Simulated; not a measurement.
# SnSe2: the cost of one run

Method: DFT PBE, scalar-relativistic, plane waves, PAW.

4 further runs of the same task are left out: 1 for a known fault of the program, 3 set aside as unsound or not needed.

## Step 1: The starting structure

The structure is tetragonal, space group I-42d (No. 122). The conventional cell has a = 6.067 Å, b = 6.067 Å, c = 9.651 Å, α = 90.00°, β = 90.00°, γ = 90.00°. Ge (site symmetry -4) is surrounded by 4 Se at 2.40 Å. Around Se (site symmetry 2) lie 2 Ge at 2.40 Å.

Coordinates:

```
CELL_PARAMETERS angstrom
-3.03372 3.03372 4.82568
3.03372 -3.03372 4.82568
3.03372 3.03372 -4.82568
ATOMIC_POSITIONS crystal
Ge 0.50000 0.50000 0.00000
Ge 0.25000 0.75000 0.50000
Se 0.37503 0.85872 0.98372
Se 0.14128 0.12500 0.51631
Se 0.87500 0.39130 0.01628
Se 0.60870 0.62497 0.48369
```

This cell was relaxed beforehand with the same method: volume 29.61 Å³/atom, gap on the mesh 1.64 eV.

## Step 2: The substitution Ge → Sn

The start of SnSe2: fractional positions of relaxed GeSe2, cell scaled by 1.035, a guess from tabulated radii.

## Step 3: Probe: one point at the start (SnSe2)

File input.yaml:

```yaml
crystal:
  lattice:
    - [-3.1392677281, 3.1392677281, 4.9935808545]
    - [3.1392677281, -3.1392677281, 4.9935808545]
    - [3.1392677281, 3.1392677281, -4.9935808545]
  atoms:
    - { symbol: Sn, position: [0.5, 0.5, 0.0] }
    - { symbol: Sn, position: [0.25, 0.75, 0.5] }
    - { symbol: Se, position: [0.3750274953, 0.8587221051, -0.0162757746] }
    - { symbol: Se, position: [0.1412778949, 0.1250021203, 0.5163053902] }
    - { symbol: Se, position: [0.8749978797, 0.3913032699, 1.0162757746] }
    - { symbol: Se, position: [0.6086967301, 0.6249725047, 0.4836946098] }
basis:
  ecutwfc: 420
kpoints:
  mp_grid: { grid: [4, 4, 4] }
hamiltonian:
  xc: pbe
scf:
  occupations: { method: gaussian, width: 0.1 }
output:
  forces: true
  stress: true
  eigenvalues: true
```

Started as:

```console
$ dft run input.yaml --threads 1 --pin off --max-ram 2560MiB --backend cpu --events-out ev --progress --plain --runs-dir out
```

Q: Estimate wall time and peak memory on 1 thread of AMD EPYC (Zen 3), shared host.

About 18 s, with a peak of 0.47 GiB.
